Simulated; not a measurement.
# FH₂ISSi: single points with varied inputs

Aim: run FH₂ISSi under a spread of inputs, and see what each costs and gives.

The runs use an electronic-structure code, Gaussian basis; the settings change from run to run.

## 1. The geometry

The geometry comes from an earlier relaxation with PBE0-D4 in a triple-zeta def2 set; it is a stationary point. I takes a core potential in def2 sets; no spin-orbit term is included.

SMILES `F[SiH](S)I`, 6 atoms, charge 0, spin multiplicity 1.

Atoms are counted from 1 here; the program's logs count them from 0.

Bond lengths: F1–Si2 1.591 Å, Si2–S3 2.109 Å, Si2–I4 2.425 Å, Si2–H5 1.474 Å, S3–H6 1.345 Å. Angles: F1–Si2–S3 111.7°, F1–Si2–I4 106.3°, F1–Si2–H5 108.4°, S3–Si2–I4 112.4°, S3–Si2–H5 107.4°, I4–Si2–H5 110.6°, Si2–S3–H6 94.1°.

## 2. CAM-B3LYP/STO-3G

This run has a grid of angular degree 47, D4 dispersion.

Contents of in.yaml:

```yaml
crystal:
  periodic: [false, false, false]
  atoms:
    - {symbol: F, position_ang: [-0.102952, -1.620806, 0.774884]}
    - {symbol: Si, position_ang: [0.336611, -0.388646, -0.131160]}
    - {symbol: S, position_ang: [-1.331648, 0.618550, -0.938795]}
    - {symbol: I, position_ang: [1.688770, 1.046205, 1.279985]}
    - {symbol: H, position_ang: [1.130447, -0.901662, -1.262426]}
    - {symbol: H, position_ang: [-1.679128, 1.182359, 0.231311]}
basis:
  gaussian: {orbitals: STO-3G, final_grid: {core_spheres: 20, valence_spheres: 16, degree: 47}}
hamiltonian: {xc: {name: CAM-B3LYP}, dispersion: d4}
```

Started as:

```
> dft run in.yaml --threads 2 --pin off --events-out ev --progress --plain --max-ram 4352MiB
```

The program printed:

```text
Functional definition: CAM-B3LYP
  name "CAM-B3LYP"
  cite "Yanai, Tew & Handy, Chem. Phys. Lett. 393, 51 (2004) doi:10.1016/j.cplett.2004.06.011"
  cite "Iikura, Tsuneda, Yanai & Hirao, J. Chem. Phys. 115, 3540 (2001) doi:10.1063/1.1383587"
  cite "Becke, Phys. Rev. A 38, 3098 (1988) doi:10.1103/PhysRevA.38.3098"
  cite "Lee, Yang & Parr, Phys. Rev. B 37, 785 (1988) doi:10.1103/PhysRevB.37.785"
  cite "Vosko, Wilk & Nusair, Can. J. Phys. 58, 1200 (1980) doi:10.1139/p80-159"
  parameter alpha = 0.19
  parameter beta = 0.46
  parameter omega = 0.33/bohr
  parameter ac = 0.81
  # Exact exchange under (alpha + beta erf(omega r))/r, Becke's under what is left of 1/r.
  exchange = (1 - alpha - beta)*b88_x + beta*b88_x_sr(omega) + alpha*exact_x + beta*exact_x_lr(omega)
  correlation = (1 - ac)*vwn5_c + ac*lyp_c
581 factors; integrals over basis functions are off by at most 1.8e-5 eV
181 factors; integrals over basis functions are off by at most 9.3e-7 eV
mean field evaluation 1: about -207689.7705 eV, gradient 2.7e1 eV
mean field evaluation 2: about -207691.5599 eV, gradient 2.0e1 eV
mean field evaluation 4: about -207692.8712 eV, gradient 4.0e-1 eV
mean field evaluation 8: about -207692.8650 eV, gradient 1.5e-3 eV
mean field -207692.86497465 eV, -7632.5720085381 hartree, gradient 2.4e-5 eV, S^2 0.000000; 0 other end points of the search recorded, 0 dependent functions left out
reference -207692.86506508 eV, -7632.5720118616 hartree; 47, 47 occupied and 5, 5 virtual orbitals, 581 factors
Total energy: -207693.03875338 eV, -7632.5783947887 hartree
```

Run time: 1.3 s. Hardware: 2 threads of Arm Neoverse V2, shared host.

## 3. BHLYP/def2-TZVPP

This run has unrestricted orbitals, density fitting with def2-universal-jkfit, D3(BJ) dispersion.

Changes to in.yaml since step 2:

```diff
@@ -10,3 +10,4 @@
 basis:
-  gaussian: {orbitals: STO-3G, final_grid: {core_spheres: 20, valence_spheres: 16, degree: 47}}
-hamiltonian: {xc: {name: CAM-B3LYP}, dispersion: d4}
+  gaussian: {orbitals: def2-TZVPP, fitting: {mean_field: def2-universal-jkfit}}
+magnetization: {spin_polarized: true, initial_magnetization: 0}
+hamiltonian: {xc: {name: BHLYP}, dispersion: d3bj}
```

Launched as before.

The program printed:

```text
Functional definition: BHLYP
  name "BHLYP"
  cite "Becke, J. Chem. Phys. 98, 1372 (1993) doi:10.1063/1.464304"
  cite "Becke, Phys. Rev. A 38, 3098 (1988) doi:10.1103/PhysRevA.38.3098"
  cite "Lee, Yang & Parr, Phys. Rev. B 37, 785 (1988) doi:10.1103/PhysRevB.37.785"
  parameter a = 0.5
  exchange = (1 - a)*b88_x + a*exact_x
  correlation = lyp_c
587 factors; integrals over basis functions are off by at most 1.6e0 eV
mean field evaluation 1: about -29565.2129 eV, gradient 2.2e1 eV
mean field evaluation 2: about -29564.8946 eV, gradient 2.7e1 eV
mean field evaluation 4: about -29566.7952 eV, gradient 7.1e-1 eV
mean field evaluation 8: about -29566.7975 eV, gradient 1.0e-2 eV
mean field -29566.79748497 eV, -1086.5597664774 hartree, gradient 6.7e-5 eV, S^2 0.000000; 0 other end points of the search recorded, 0 dependent functions left out
reference -29566.79764459 eV, -1086.5597723434 hartree; 33, 33 occupied and 160, 160 virtual orbitals, 587 factors
Total energy: -29567.11696675 eV, -1086.5715072164 hartree
```

It took 4.1 s on 2 threads of Arm Neoverse V2, shared host.

⟨S²⟩ 0.000.

## 4. SPW92/ANO-RCC-VTZP

This run has charge +1, multiplicity 2, atoms shaken by 0.15 Å.

Contents of in.yaml:

```yaml
crystal:
  periodic: [false, false, false]
  atoms:
    - {symbol: F, position_ang: [-0.025107, -1.477607, 0.728709]}
    - {symbol: Si, position_ang: [0.494189, -0.577983, -0.165222]}
    - {symbol: S, position_ang: [-1.429983, 0.452825, -1.050147]}
    - {symbol: I, position_ang: [1.671754, 0.900491, 1.218543]}
    - {symbol: H, position_ang: [1.084470, -1.021775, -1.135358]}
    - {symbol: H, position_ang: [-1.668639, 1.247933, 0.222336]}
basis:
  gaussian: {orbitals: ANO-RCC-VTZP}
total_charge: 1
magnetization: {spin_polarized: true, initial_magnetization: 1}
hamiltonian: {xc: {name: SPW92}}
```

Launched as before.

The program printed:

```text
Functional definition: SPW92
  name "SPW92"
  cite "Dirac, Proc. Camb. Phil. Soc. 26, 376 (1930) doi:10.1017/S0305004100016108"
  cite "Slater, Phys. Rev. 81, 385 (1951) doi:10.1103/PhysRev.81.385"
  cite "Perdew & Wang, Phys. Rev. B 45, 13244 (1992) doi:10.1103/PhysRevB.45.13244"
  exchange = slater_x
  correlation = pw_c
1610 factors; their error is unknown
mean field evaluation 1: about -214853.1417 eV, gradient 5.8e1 eV
mean field evaluation 2: about -214771.8299 eV, gradient 1.5e2 eV
mean field evaluation 4: about -214855.3724 eV, gradient 3.8e1 eV
mean field evaluation 8: about -214865.8417 eV, gradient 2.4e0 eV
mean field evaluation 16: about -214865.8464 eV, gradient 1.1e-2 eV
mean field evaluation 32: about -214864.8363 eV, gradient 6.9e0 eV
mean field -214865.84637916 eV, -7896.1742131324 hartree, gradient 4.0e-6 eV, S^2 0.752155; 4 other end points of the search recorded, 0 dependent functions left out
reference -214865.84642980 eV, -7896.1742149937 hartree; 47, 46 occupied and 147, 148 virtual orbitals, 1610 factors
Total energy: -214865.84642980 eV, -7896.1742149937 hartree
Relativity: scalar
```

Wall time 11 s (2 threads of Arm Neoverse V2, shared host); peak memory 0.53 GiB.

⟨S²⟩ 0.752.

## 5. CAM-B3LYP/def2-TZVP

Options: charge +1, multiplicity 2, restricted open-shell orbitals, finite nuclei.

Contents of in.yaml:

```yaml
crystal:
  periodic: [false, false, false]
  atoms:
    - {symbol: F, position_ang: [-0.102952, -1.620806, 0.774884]}
    - {symbol: Si, position_ang: [0.336611, -0.388646, -0.131160]}
    - {symbol: S, position_ang: [-1.331648, 0.618550, -0.938795]}
    - {symbol: I, position_ang: [1.688770, 1.046205, 1.279985]}
    - {symbol: H, position_ang: [1.130447, -0.901662, -1.262426]}
    - {symbol: H, position_ang: [-1.679128, 1.182359, 0.231311]}
basis:
  gaussian: {orbitals: def2-TZVP, nuclear_model: gaussian}
total_charge: 1
magnetization: {spin_polarized: false, initial_magnetization: 1}
hamiltonian: {xc: {name: CAM-B3LYP}}
output: {forces: true}
```

Launched as before.

The program printed:

```text
Functional definition: CAM-B3LYP
  name "CAM-B3LYP"
  cite "Yanai, Tew & Handy, Chem. Phys. Lett. 393, 51 (2004) doi:10.1016/j.cplett.2004.06.011"
  cite "Iikura, Tsuneda, Yanai & Hirao, J. Chem. Phys. 115, 3540 (2001) doi:10.1063/1.1383587"
  cite "Becke, Phys. Rev. A 38, 3098 (1988) doi:10.1103/PhysRevA.38.3098"
  cite "Lee, Yang & Parr, Phys. Rev. B 37, 785 (1988) doi:10.1103/PhysRevB.37.785"
  cite "Vosko, Wilk & Nusair, Can. J. Phys. 58, 1200 (1980) doi:10.1139/p80-159"
  parameter alpha = 0.19
  parameter beta = 0.46
  parameter omega = 0.33/bohr
  parameter ac = 0.81
  # Exact exchange under (alpha + beta erf(omega r))/r, Becke's under what is left of 1/r.
  exchange = (1 - alpha - beta)*b88_x + beta*b88_x_sr(omega) + alpha*exact_x + beta*exact_x_lr(omega)
  correlation = (1 - ac)*vwn5_c + ac*lyp_c
1187 factors; their error is unknown
259 factors; integrals over basis functions are off by at most 7.9e-5 eV
mean field evaluation 1: about -29551.9517 eV, gradient 6.5e1 eV
mean field evaluation 2: about -29522.4978 eV, gradient 1.3e2 eV
mean field evaluation 4: about -29557.6462 eV, gradient 1.7e1 eV
mean field evaluation 8: about -29558.6793 eV, gradient 2.3e-1 eV
mean field evaluation 16: about -29558.9409 eV, gradient 6.0e-2 eV
mean field evaluation 32: about -29558.9410 eV, gradient 7.6e-5 eV
mean field -29558.94103960 eV, -1086.2710474356 hartree, gradient 1.7e-6 eV, S^2 0.750000; 5 other end points of the search recorded, 0 dependent functions left out
the calculation of the forces begins
reference -29558.94115871 eV, -1086.2710518126 hartree; 33, 32 occupied and 134, 135 virtual orbitals, 1187 factors
Total energy: -29558.94115871 eV, -1086.2710518126 hartree
Atom 0 at    -0.102952    -1.620806     0.774884 Å, force     0.164059     0.805821    -0.216466 eV/Å
Atom 1 at     0.336611    -0.388646    -0.131160 Å, force    -0.037288    -2.080102    -0.366584 eV/Å
Atom 2 at    -1.331648     0.618550    -0.938795 Å, force     0.238880     0.587007     0.247650 eV/Å
Atom 3 at     1.688770     1.046205     1.279985 Å, force    -0.052747     0.461468     0.073288 eV/Å
Atom 4 at     1.130447    -0.901662    -1.262426 Å, force    -0.040298     0.256214     0.204766 eV/Å
Atom 5 at    -1.679128     1.182359     0.231311 Å, force    -0.272606    -0.030408     0.057346 eV/Å
Dipole moment:    -0.298674     0.297984    -0.293945 e Å
```

Run time: 25 s. Hardware: 2 threads of Arm Neoverse V2, shared host; peak memory 0.88 GiB.

Largest force 2.112 eV/Å.

## 6. revPBE/def2-TZVP

Set apart from the defaults: charge +1, multiplicity 2, atoms shaken by 0.03 Å, high accuracy.

Contents of in.yaml:

```yaml
crystal:
  periodic: [false, false, false]
  atoms:
    - {symbol: F, position_ang: [-0.136971, -1.597585, 0.733987]}
    - {symbol: Si, position_ang: [0.314665, -0.400346, -0.091230]}
    - {symbol: S, position_ang: [-1.320563, 0.623068, -0.960146]}
    - {symbol: I, position_ang: [1.686311, 1.081847, 1.334355]}
    - {symbol: H, position_ang: [1.109704, -0.939303, -1.225928]}
    - {symbol: H, position_ang: [-1.670909, 1.165070, 0.188106]}
basis:
  gaussian: {orbitals: def2-TZVP}
total_charge: 1
magnetization: {spin_polarized: true, initial_magnetization: 1}
hamiltonian: {xc: {name: revPBE}}
accuracy: high
output: {forces: true}
```

The command is unchanged.

The program printed:

```text
Functional definition: revPBE
  name "revPBE"
  cite "Zhang & Yang, Phys. Rev. Lett. 80, 890 (1998) doi:10.1103/PhysRevLett.80.890"
  cite "Perdew, Burke & Ernzerhof, Phys. Rev. Lett. 77, 3865 (1996) doi:10.1103/PhysRevLett.77.3865"
  parameter kappa = 1.245
  parameter beta = 0.06672455060314922
  exchange = pbe_x(kappa = kappa, mu = beta*pi^2/3)
  correlation = pbe_c(beta = beta)
2911 factors; integrals over basis functions are off by at most 1.4e-8 eV
mean field evaluation 1: about -29544.4276 eV, gradient 5.5e1 eV
mean field evaluation 2: about -29398.9318 eV, gradient 1.8e2 eV
mean field evaluation 4: about -29547.6871 eV, gradient 3.6e1 eV
mean field evaluation 8: about -29556.0057 eV, gradient 7.3e-1 eV
mean field evaluation 16: about -29556.0007 eV, gradient 2.2e-2 eV
mean field evaluation 32: about -29556.0007 eV, gradient 5.5e-8 eV
mean field evaluation 64: about -29555.9411 eV, gradient 3.7e-1 eV
mean field -29556.00072961 eV, -1086.1629930362 hartree, gradient 5.5e-8 eV, S^2 0.753571; 6 other end points of the search recorded, 0 dependent functions left out
the calculation of the forces begins
reference -29556.00073384 eV, -1086.1629931919 hartree; 33, 32 occupied and 134, 135 virtual orbitals, 2911 factors
Total energy: -29556.00073384 eV, -1086.1629931919 hartree
Atom 0 at    -0.136971    -1.597585     0.733987 Å, force    -1.040881    -2.186343     1.992359 eV/Å
Atom 1 at     0.314665    -0.400346    -0.091230 Å, force     1.715343     0.783227    -1.967325 eV/Å
Atom 2 at    -1.320563     0.623068    -0.960146 Å, force    -0.110074     0.315036    -1.079779 eV/Å
Atom 3 at     1.686311     1.081847     1.334355 Å, force    -0.081043     0.263051    -0.004402 eV/Å
Atom 4 at     1.109704    -0.939303    -1.225928 Å, force     0.103677     0.303412     0.029752 eV/Å
Atom 5 at    -1.670909     1.165070     0.188106 Å, force    -0.587021     0.521618     1.029394 eV/Å
Dipole moment:    -0.436671     0.194788    -0.333428 e Å
```

It took 21 s on 2 threads of Arm Neoverse V2, shared host; peak memory 0.74 GiB.

Largest force 3.136 eV/Å, ⟨S²⟩ 0.754.

## 7. SVWN5/def2-TZVP

Options: unrestricted orbitals, density fitting with def2-universal-jkfit.

Contents of in.yaml:

```yaml
crystal:
  periodic: [false, false, false]
  atoms:
    - {symbol: F, position_ang: [-0.102952, -1.620806, 0.774884]}
    - {symbol: Si, position_ang: [0.336611, -0.388646, -0.131160]}
    - {symbol: S, position_ang: [-1.331648, 0.618550, -0.938795]}
    - {symbol: I, position_ang: [1.688770, 1.046205, 1.279985]}
    - {symbol: H, position_ang: [1.130447, -0.901662, -1.262426]}
    - {symbol: H, position_ang: [-1.679128, 1.182359, 0.231311]}
basis:
  gaussian: {orbitals: def2-TZVP, fitting: {mean_field: def2-universal-jkfit}}
magnetization: {spin_polarized: true, initial_magnetization: 0}
hamiltonian: {xc: {name: SVWN5}}
```

Launched as before.

The program printed:

```text
Functional definition: SVWN5
  name "SVWN5"
  cite "Dirac, Proc. Camb. Phil. Soc. 26, 376 (1930) doi:10.1017/S0305004100016108"
  cite "Slater, Phys. Rev. 81, 385 (1951) doi:10.1103/PhysRev.81.385"
  cite "Vosko, Wilk & Nusair, Can. J. Phys. 58, 1200 (1980) doi:10.1139/p80-159"
  exchange = slater_x
  correlation = vwn5_c
587 factors; integrals over basis functions are off by at most 1.6e0 eV
mean field evaluation 1: about -29469.6958 eV, gradient 2.6e1 eV
mean field evaluation 2: about -29462.6829 eV, gradient 5.6e1 eV
mean field evaluation 4: about -29472.1164 eV, gradient 2.7e0 eV
mean field evaluation 8: about -29472.1470 eV, gradient 1.2e-1 eV
mean field evaluation 16: about -29472.1470 eV, gradient 2.8e-5 eV
mean field -29472.14704300 eV, -1083.0814268915 hartree, gradient 2.8e-5 eV, S^2 0.000000; 0 other end points of the search recorded, 0 dependent functions left out
reference -29472.14707615 eV, -1083.0814281095 hartree; 33, 33 occupied and 134, 134 virtual orbitals, 587 factors
Total energy: -29472.14707615 eV, -1083.0814281095 hartree
```

Wall time 1.4 s (2 threads of Arm Neoverse V2, shared host).

⟨S²⟩ 0.000.

## 8. HSE06/def2-SVPD

Set apart from the defaults: D3(BJ) with three-body dispersion, high accuracy.

Changes to in.yaml since step 7:

```diff
@@ -10,4 +10,5 @@
 basis:
-  gaussian: {orbitals: def2-TZVP, fitting: {mean_field: def2-universal-jkfit}}
-magnetization: {spin_polarized: true, initial_magnetization: 0}
-hamiltonian: {xc: {name: SVWN5}}
+  gaussian: {orbitals: def2-SVPD}
+hamiltonian: {xc: {name: HSE06}, dispersion: d3bjatm}
+accuracy: high
+output: {forces: true}
```

Same command.

The program printed:

```text
Functional definition: HSE06
  name "HSE06"
  cite "Heyd, Scuseria & Ernzerhof, J. Chem. Phys. 118, 8207 (2003) doi:10.1063/1.1564060"
  cite "Krukau, Vydrov, Izmaylov & Scuseria, J. Chem. Phys. 125, 224106 (2006) doi:10.1063/1.2404663"
  cite "Heyd & Scuseria, J. Chem. Phys. 120, 7274 (2004) doi:10.1063/1.1668634"
  cite "Ernzerhof & Perdew, J. Chem. Phys. 109, 3313 (1998) doi:10.1063/1.476928"
  cite "Perdew, Burke & Ernzerhof, Phys. Rev. Lett. 77, 3865 (1996) doi:10.1103/PhysRevLett.77.3865"
  parent pbe
  parameter a = 0.25
  parameter omega = 0.11/bohr
  # The whole range is PBE's own exchange, as in plane waves. The composition of these papers is wPBEh.
  exchange = pbe_x - a*pbe_x_sr(omega) + a*exact_x_sr(omega)
  correlation = pbe_c
2520 factors; integrals over basis functions are off by at most 4.0e-9 eV
168 factors; integrals over basis functions are off by at most 1.1e-9 eV
mean field evaluation 1: about -29547.4690 eV, gradient 3.2e1 eV
mean field evaluation 2: about -29544.8440 eV, gradient 5.3e1 eV
mean field evaluation 4: about -29549.1577 eV, gradient 1.2e0 eV
mean field evaluation 8: about -29549.2870 eV, gradient 2.0e-1 eV
mean field evaluation 16: about -29549.2871 eV, gradient 3.2e-5 eV
mean field -29549.28712244 eV, -1085.9162725236 hartree, gradient 6.8e-8 eV, S^2 0.000000; 0 other end points of the search recorded, 0 dependent functions left out
the calculation of the forces begins
reference -29549.28712740 eV, -1085.9162727058 hartree; 33, 33 occupied and 92, 92 virtual orbitals, 2520 factors
Total energy: -29549.43825739 eV, -1085.9218266305 hartree
Atom 0 at    -0.102952    -1.620806     0.774884 Å, force    -0.392255    -1.088739     0.811310 eV/Å
Atom 1 at     0.336611    -0.388646    -0.131160 Å, force     0.478415     0.893304    -0.739069 eV/Å
Atom 2 at    -1.331648     0.618550    -0.938795 Å, force    -0.153718     0.043518    -0.264842 eV/Å
Atom 3 at     1.688770     1.046205     1.279985 Å, force     0.082129     0.091840     0.093672 eV/Å
Atom 4 at     1.130447    -0.901662    -1.262426 Å, force     0.077908    -0.052665    -0.088789 eV/Å
Atom 5 at    -1.679128     1.182359     0.231311 Å, force    -0.092479     0.112742     0.187719 eV/Å
Dipole moment:    -0.011252     0.158733    -0.070480 e Å
```

Run time: 10 s. Hardware: 2 threads of Arm Neoverse V2, shared host; peak memory 0.63 GiB.

Largest force 1.413 eV/Å, dipole 0.84 D.

## 9. BHLYP/def2-TZVPD

Set apart from the defaults: unrestricted orbitals, D4 dispersion.

Changes to in.yaml since step 8:

```diff
@@ -10,5 +10,5 @@
 basis:
-  gaussian: {orbitals: def2-SVPD}
-hamiltonian: {xc: {name: HSE06}, dispersion: d3bjatm}
-accuracy: high
+  gaussian: {orbitals: def2-TZVPD}
+magnetization: {spin_polarized: true, initial_magnetization: 0}
+hamiltonian: {xc: {name: BHLYP}, dispersion: d4}
 output: {forces: true}
```

Launched as before.

The program printed:

```text
Functional definition: BHLYP
  name "BHLYP"
  cite "Becke, J. Chem. Phys. 98, 1372 (1993) doi:10.1063/1.464304"
  cite "Becke, Phys. Rev. A 38, 3098 (1988) doi:10.1103/PhysRevA.38.3098"
  cite "Lee, Yang & Parr, Phys. Rev. B 37, 785 (1988) doi:10.1103/PhysRevB.37.785"
  parameter a = 0.5
  exchange = (1 - a)*b88_x + a*exact_x
  correlation = lyp_c
1473 factors; their error is unknown
mean field evaluation 1: about -29564.6361 eV, gradient 2.3e1 eV
mean field evaluation 2: about -29564.2834 eV, gradient 2.7e1 eV
mean field evaluation 4: about -29566.2537 eV, gradient 7.4e-1 eV
mean field evaluation 8: about -29566.8088 eV, gradient 9.0e-1 eV
mean field evaluation 16: about -29566.8101 eV, gradient 2.1e-4 eV
mean field -29566.81009082 eV, -1086.5602297340 hartree, gradient 3.5e-5 eV, S^2 0.000000; 0 other end points of the search recorded, 0 dependent functions left out
the calculation of the forces begins
reference -29566.81028144 eV, -1086.5602367391 hartree; 33, 33 occupied and 173, 173 virtual orbitals, 1473 factors
Total energy: -29567.10265605 eV, -1086.5709813080 hartree
Atom 0 at    -0.102952    -1.620806     0.774884 Å, force     0.119986     0.371575    -0.264669 eV/Å
Atom 1 at     0.336611    -0.388646    -0.131160 Å, force     0.021015    -0.421659    -0.050090 eV/Å
Atom 2 at    -1.331648     0.618550    -0.938795 Å, force    -0.001194     0.074484     0.341296 eV/Å
Atom 3 at     1.688770     1.046205     1.279985 Å, force    -0.014298    -0.011784     0.001379 eV/Å
Atom 4 at     1.130447    -0.901662    -1.262426 Å, force    -0.149915     0.079650     0.235920 eV/Å
Atom 5 at    -1.679128     1.182359     0.231311 Å, force     0.024407    -0.092266    -0.263836 eV/Å
Dipole moment:    -0.016934     0.152483    -0.083884 e Å
```

Run time: 12 s. Hardware: 2 threads of Arm Neoverse V2, shared host; peak memory 0.8 GiB.

Largest force 0.472 eV/Å, dipole 0.84 D, ⟨S²⟩ 0.000.

## 10. The runs in one table

| level | charge | multiplicity | geometry | functions | energy (eV) | time |
| --- | --- | --- | --- | --- | --- | --- |
| CAM-B3LYP/STO-3G | 0 | 1 | relaxed | 52 | -207693.039 | 1.3 s |
| BHLYP/def2-TZVPP | 0 | 1 | relaxed | 193 | -29567.117 | 4.1 s |
| SPW92/ANO-RCC-VTZP | 1 | 2 | shaken | 194 | -214865.846 | 11 s |
| CAM-B3LYP/def2-TZVP | 1 | 2 | relaxed | 167 | -29558.941 | 25 s |
| revPBE/def2-TZVP | 1 | 2 | shaken | 167 | -29556.001 | 21 s |
| SVWN5/def2-TZVP | 0 | 1 | relaxed | 167 | -29472.147 | 1.4 s |
| HSE06/def2-SVPD | 0 | 1 | relaxed | 125 | -29549.438 | 10 s |
| BHLYP/def2-TZVPD | 0 | 1 | relaxed | 206 | -29567.103 | 12 s |

## 11. Summary of results

| quantity | value |
| --- | --- |
| runs | 8 |
| quickest | CAM-B3LYP/STO-3G, 1.3 s |
| slowest | CAM-B3LYP/def2-TZVP, 25 s |
| spread of total energies, same state and geometry | 178220.9 eV |
| dipole, same state and geometry | 0.84 to 0.84 D |

**Reading.** Run time spans a factor of 19, from CAM-B3LYP/STO-3G to CAM-B3LYP/def2-TZVP. The jobs differ in tasks and options as well as level. The totals spread over 178221 eV; they can't be compared across methods or bases. At the PBE0-D4/def2-TZVP geometry and in the same state, runs without warnings or point charges leave forces up to 1.41 eV/Å (HSE06/def2-SVPD).
